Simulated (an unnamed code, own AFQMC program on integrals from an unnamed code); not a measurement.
# The chlorine atom (doublet): AFQMC on the coupled-cluster ladder, aug-cc-pVTZ, part 2 of 2

unnamed code, Gaussian basis, and an in-house AFQMC program on its integrals; all values are calculated; aug-cc-pVTZ, frozen cores. The steps go on from the part before.

### Step 9. CCSDT(Q) on UHF

in.yaml reads:

```yaml
crystal:
  periodic: [false, false, false]
  atoms:
    - {symbol: Cl, position_ang: [0.000000, 0.000000, 0.000000]}
basis:
  gaussian: {orbitals: aug-cc-pVTZ}
magnetization: {spin_polarized: true, initial_magnetization: 1}
correlation: {method: ccsdt_q, electrons: outside_noble_gas}
```

Run with:

```console
> dft run in.yaml --threads 1 --pin off --events-out ev --progress --plain --max-ram 24576MiB --backend cuda --devices 0, --max-vram 18GiB
```

Output:

```text
Functional definition: HF
  name "HF"
  cite "Fock, Z. Phys. 61, 126 (1930) doi:10.1007/BF01340294"
  parent pbe
  exchange = exact_x
  correlation = 0
437 factors; integrals over basis functions are off by at most 3.9e-8 eV
mean field evaluation 1: about -12503.0204 eV, gradient 5.7e0 eV
mean field evaluation 2: about -12503.0224 eV, gradient 5.7e0 eV
mean field evaluation 4: about -12503.2454 eV, gradient 5.4e-1 eV
mean field evaluation 8: about -12503.2502 eV, gradient 4.2e-3 eV
mean field evaluation 16: about -12503.2471 eV, gradient 6.2e-1 eV
mean field evaluation 32: about -12503.2502 eV, gradient 5.0e-3 eV
mean field evaluation 64: about -12503.2502 eV, gradient 5.7e-3 eV
mean field -12503.25017696 eV, -459.4859689958 hartree, gradient 3.0e-6 eV, S^2 0.760140; 4 other end points of the search recorded, 0 dependent functions left out
5 core orbitals not correlated: weight in the atoms' cores, before any rotation towards them, 1.000 or more for the frozen orbitals, at most 0.000 for the correlated occupied ones
reference -12503.25017696 eV, -459.4859689958 hartree; 4, 3 occupied and 41, 42 virtual orbitals, 437 factors
second order -4.39090661 eV of doubles, -0.00000000 eV of singles
cycle   1  -4.86899315 eV  change   -4.8e-1 eV  update   4.9e-2
cycle   2  -5.19501165 eV  change   -3.3e-1 eV  update   1.9e-2
cycle   3  -5.20015366 eV  change   -5.1e-3 eV  update   5.5e-3
cycle   4  -5.19536532 eV  change    4.8e-3 eV  update   2.1e-3
cycle   5  -5.19604562 eV  change   -6.8e-4 eV  update   8.0e-4
cycle   6  -5.19556191 eV  change    4.8e-4 eV  update   3.5e-4
cycle   7  -5.19573673 eV  change   -1.7e-4 eV  update   1.3e-4
cycle   8  -5.19589689 eV  change   -1.6e-4 eV  update   5.3e-5
cycle   9  -5.19586109 eV  change    3.6e-5 eV  update   1.5e-5
cycle  10  -5.19584227 eV  change    1.9e-5 eV  update   4.6e-6
cycle  11  -5.19584500 eV  change   -2.7e-6 eV  update   1.5e-6
cycle  12  -5.19584857 eV  change   -3.6e-6 eV  update   6.5e-7
cycle  13  -5.19584914 eV  change   -5.7e-7 eV  update   1.7e-7
perturbative correction -0.00512579 eV, -0.0001883694 hartree
Total energy: -12508.45115189 eV, -459.6771012991 hartree
```

Wall time 6 s (1 × NVIDIA H100 80GB HBM3 with 1 thread of AMD EPYC 7R13 (Zen 3), shared host); peak host memory 1.5 GiB.

From the report: ⟨S²⟩ of the determinant 0.760 (pure doublet: 0.75); correlation -5.2010 eV; T1 0.007; largest double amplitude 0.04.

### Step 10. Phaseless AFQMC, CISD trial on UHF

It reads the integrals that the CCSD(T) run on this determinant wrote.

Run with:

```console
> afqmc ham --method phaseless --trial cisd --walkers 4000 --populations 20 --least-time 60 --time-step 0.005 --steps-per-block 50 --equilibration-blocks 28 --max-blocks 4000 --target-error 0.0001 --factor-cut 1e-05 --start spin_pure --seed 2908 --release-times 0.24,0.5,1,1.5 --release-step 0.02 --release-every 3 --taylor-order 6
```

Output:

```text
orbitals 45  electrons 4 3  factors 274 of 281
reference energy -459.48596899 Eh
CCSD correlation -0.18408206 Eh in 9 cycles, weight of the determinant in the CISD state 0.9293
energy of the start -459.669860 Eh
 block  time / (1/Eh)  mean weight  energy / Eh
     1     0.250  1.0000  -459.669714
     2     0.500  1.0000  -459.671713
     3     0.750  0.9998  -459.673468
     4     1.000  1.0002  -459.674838
     5     1.250  0.9999  -459.675885
     6     1.500  1.0001  -459.676356
     7     1.750  0.9999  -459.676292
     8     2.000  0.9998  -459.676958
     9     2.250  1.0000  -459.677431
    10     2.500  1.0000  -459.677542
    11     2.750  1.0001  -459.677269
    12     3.000  0.9999  -459.676898
    13     3.250  1.0000  -459.676884
    14     3.500  0.9999  -459.676888
    15     3.750  0.9999  -459.677015
    16     4.000  1.0000  -459.676977
    17     4.250  0.9999  -459.677207
    18     4.500  0.9999  -459.677284
    19     4.750  0.9997  -459.677323
    20     5.000  0.9997  -459.676802
    21     5.250  0.9998  -459.676865
    22     5.500  0.9998  -459.676741
    23     5.750  0.9999  -459.677245
    24     6.000  0.9998  -459.676848
    25     6.250  1.0000  -459.677177
    26     6.500  0.9997  -459.677127
    27     6.750  1.0000  -459.676916
    28     7.000  1.0002  -459.676928
    29     7.250  0.9997  -459.676780
    30     7.500  0.9997  -459.676378
    31     7.750  0.9999  -459.676550
    32     8.000  1.0003  -459.676717
    33     8.250  1.0002  -459.677222
    34     8.500  0.9997  -459.677229
    35     8.750  1.0000  -459.677175
    36     9.000  0.9997  -459.677390
    37     9.250  1.0001  -459.677550
    38     9.500  1.0000  -459.677376
    39     9.750  1.0000  -459.676906
    40    10.000  1.0002  -459.677153
    41    10.250  0.9998  -459.676723
    42    10.500  0.9997  -459.676743
    43    10.750  1.0004  -459.676735
    44    11.000  0.9999  -459.676802
    45    11.250  0.9998  -459.676778
    46    11.500  0.9998  -459.676649
    47    11.750  1.0001  -459.676977
    48    12.000  0.9994  -459.676926
    49    12.250  0.9999  -459.676580
    50    12.500  1.0001  -459.676834
    51    12.750  1.0000  -459.676904
    52    13.000  1.0001  -459.677043
    53    13.250  1.0000  -459.676580
    54    13.500  1.0001  -459.676628
    55    13.750  1.0000  -459.676566
    56    14.000  0.9998  -459.676570
    57    14.250  1.0000  -459.676603
    58    14.500  1.0002  -459.676787
    59    14.750  0.9998  -459.677062
    60    15.000  1.0003  -459.677322
    61    15.250  0.9994  -459.677153
    62    15.500  0.9999  -459.676336
    63    15.750  0.9998  -459.676748
    64    16.000  1.0000  -459.676742
    65    16.250  0.9996  -459.676747
    66    16.500  0.9999  -459.676541
    67    16.750  1.0001  -459.676386
    68    17.000  1.0000  -459.676264
    69    17.250  0.9998  -459.676334
    70    17.500  0.9997  -459.676327
    71    17.750  1.0001  -459.676383
    72    18.000  1.0001  -459.676837
    73    18.250  0.9999  -459.676537
    74    18.500  0.9999  -459.677350
    75    18.750  0.9998  -459.676969
    76    19.000  0.9999  -459.676515
    77    19.250  0.9999  -459.677028
    78    19.500  0.9998  -459.676764
error from the spread of 20 populations
released: time / (1/Eh)  energy / Eh  error  mean overlap
  0.24  -459.676960  0.000069  0.9976
  0.50  -459.677001  0.000054  0.9948
  1.00  -459.677052  0.000049  0.9963
  1.50  -459.677055  0.000087  0.9983
energy -459.676804 +/- 0.000072 Eh
```

Energy -12508.4431 ± 0.0020 eV. Caveats: constraint bias not in the error.

### Step 11. Phaseless AFQMC, single-determinant trial on UHF

It reads the integrals that the CCSD(T) run on this determinant wrote.

Run with:

```console
> afqmc ham --method phaseless --trial hf --walkers 4000 --populations 20 --least-time 40 --time-step 0.005 --steps-per-block 20 --equilibration-blocks 112 --max-blocks 4000 --target-error 0.00048 --factor-cut 1e-05 --start spin_pure --seed 1034 --taylor-order 6
```

Output:

```text
orbitals 45  electrons 4 3  factors 274 of 281
reference energy -459.48596899 Eh
CCSD correlation -0.18408206 Eh in 9 cycles, weight of the determinant in the CISD state 0.9293
energy of the start -459.486126 Eh
 block  time / (1/Eh)  mean weight  energy / Eh
     1     0.100  1.0009  -459.533131
     2     0.200  1.0011  -459.565005
     3     0.300  1.0012  -459.589378
     4     0.400  1.0012  -459.607684
     5     0.500  1.0013  -459.621212
     6     0.600  1.0009  -459.633726
     7     0.700  1.0010  -459.640823
     8     0.800  1.0005  -459.648060
     9     0.900  1.0007  -459.653326
    10     1.000  1.0004  -459.658058
    11     1.100  1.0002  -459.663457
    16     1.600  1.0002  -459.669476
    21     2.100  0.9999  -459.676164
    26     2.600  0.9999  -459.676831
    31     3.100  0.9999  -459.677153
    36     3.600  0.9999  -459.675496
    41     4.100  0.9998  -459.680482
    46     4.600  0.9999  -459.679058
    51     5.100  1.0000  -459.677302
    56     5.600  1.0002  -459.677773
    61     6.100  0.9999  -459.677865
    66     6.600  0.9998  -459.677519
    71     7.100  1.0000  -459.677882
    76     7.600  0.9999  -459.678213
    81     8.100  1.0001  -459.673331
    86     8.600  1.0000  -459.675594
    91     9.100  0.9997  -459.675060
    96     9.600  1.0000  -459.674771
   101    10.100  0.9997  -459.676133
   106    10.600  0.9997  -459.673675
   111    11.100  1.0003  -459.676862
   116    11.600  1.0001  -459.676799
   121    12.100  1.0000  -459.674626
   126    12.600  1.0002  -459.672120
   131    13.100  0.9998  -459.673222
   136    13.600  1.0003  -459.673772
   141    14.100  1.0000  -459.670727
   146    14.600  1.0001  -459.670856
   151    15.100  0.9997  -459.673757
   156    15.600  1.0000  -459.674176
   161    16.100  0.9998  -459.673362
   166    16.600  0.9997  -459.670930
   171    17.100  1.0000  -459.673709
   176    17.600  1.0000  -459.671026
   181    18.100  0.9999  -459.672953
   186    18.600  0.9999  -459.674671
   191    19.100  1.0002  -459.673083
   196    19.600  1.0003  -459.672863
   201    20.100  1.0001  -459.674377
   206    20.600  0.9999  -459.675670
   211    21.100  0.9995  -459.675668
   216    21.600  1.0002  -459.670250
   221    22.100  1.0003  -459.675224
error from the spread of 20 populations
energy -459.672962 +/- 0.000450 Eh
```

Energy -12508.3385 ± 0.0123 eV. Caveats: constraint bias not in the error.

### Step 12. Free-projection AFQMC, CISD trial on UHF

It reads the integrals that the CCSD(T) run on this determinant wrote.

Run with:

```console
> afqmc ham --method free --trial cisd --walkers 4000 --time-step 0.03 --max-blocks 4000 --target-error 0.00019 --factor-cut 1e-05 --seed 7042 --times 0,0.3,0.6,1.2,1.8,2.4,3.6,4.8,6 --taylor-order 8
```

Output:

```text
orbitals 45  electrons 4 3  factors 274 of 281
reference energy -459.48596899 Eh
CCSD correlation -0.18408206 Eh in 9 cycles, weight of the determinant in the CISD state 0.9293
repeat  energy at the last time / Eh  error
    10  -459.677259  0.000265
    20  -459.677387  0.000170
    30  -459.677352  0.000123
time / (1/Eh)  energy / Eh  error  mean overlap
  0.00  -459.670065  0.000010  1.0761
  0.30  -459.674855  0.000028  1.0746
  0.60  -459.676186  0.000024  1.0748
  1.20  -459.676891  0.000030  1.0765
  1.80  -459.677063  0.000035  1.0806
  2.40  -459.677176  0.000049  1.0784
  3.60  -459.677134  0.000059  1.0813
  4.80  -459.677097  0.000081  1.0902
  6.00  -459.677359  0.000119  1.0845
energy -459.677359 +/- 0.000119 Eh
```

Energy -12508.4582 ± 0.0032 eV. Caveats: remainder of the start not in the error.

### Step 13. All levels side by side

On the UHF determinant, counted from CCSDT(Q) (a yardstick, not exact):

```tsv
level	energy (eV)	from CCSDT(Q) (kJ/mol)	statistical error (kJ/mol)
HF	-12503.2502	+501.8	
MP2	-12507.6411	+78.2	
CCSD	-12508.2593	+18.5	
CCSD(T)	-12508.4270	+2.3	
CCSDT(Q)	-12508.4512	0.0	
Phaseless AFQMC, CISD trial, step 0.005, 4000 walkers	-12508.4431	+0.8	0.2
Phaseless AFQMC, single-determinant trial, step 0.005, 4000 walkers	-12508.3385	+10.9	1.2
Free-projection AFQMC, CISD trial, step 0.03, 4000 walkers	-12508.4582	-0.7	0.3
```

The functionals' totals stand on their own zeros and serve differences with other points: PBE -12516.320 eV; r2SCAN -12520.621 eV; PBE0 -12517.394 eV; B3LYP -12522.009 eV; wB97M-V -12520.894 eV; B2PLYP -12518.103 eV.

### Step 14. Outcome

What follows sums up all 2 parts.

| quantity | value |
| --- | --- |
| CCSD(T) on UHF from CCSDT(Q) | +2.3 kJ/mol |
| Phaseless AFQMC, CISD trial on UHF from CCSDT(Q) | +0.8 ± 0.2 kJ/mol |
| Phaseless AFQMC, single-determinant trial on UHF from CCSDT(Q) | +10.9 ± 1.2 kJ/mol |
| Free-projection AFQMC, CISD trial on UHF from CCSDT(Q) | -0.7 ± 0.3 kJ/mol |

What this shows: On UHF the phaseless walk with the CISD trial lies +0.8 kJ/mol from CCSDT(Q), 4 times its error bar. A single-determinant trial moves the result by +10.1 kJ/mol. Free projection has no constraint; at the last time it gives -0.7 ± 0.3 kJ/mol, and from a start that isn't spin pure other spins can mix in. Error bars are statistical and leave out the constraint, the time step and what remains of the start.
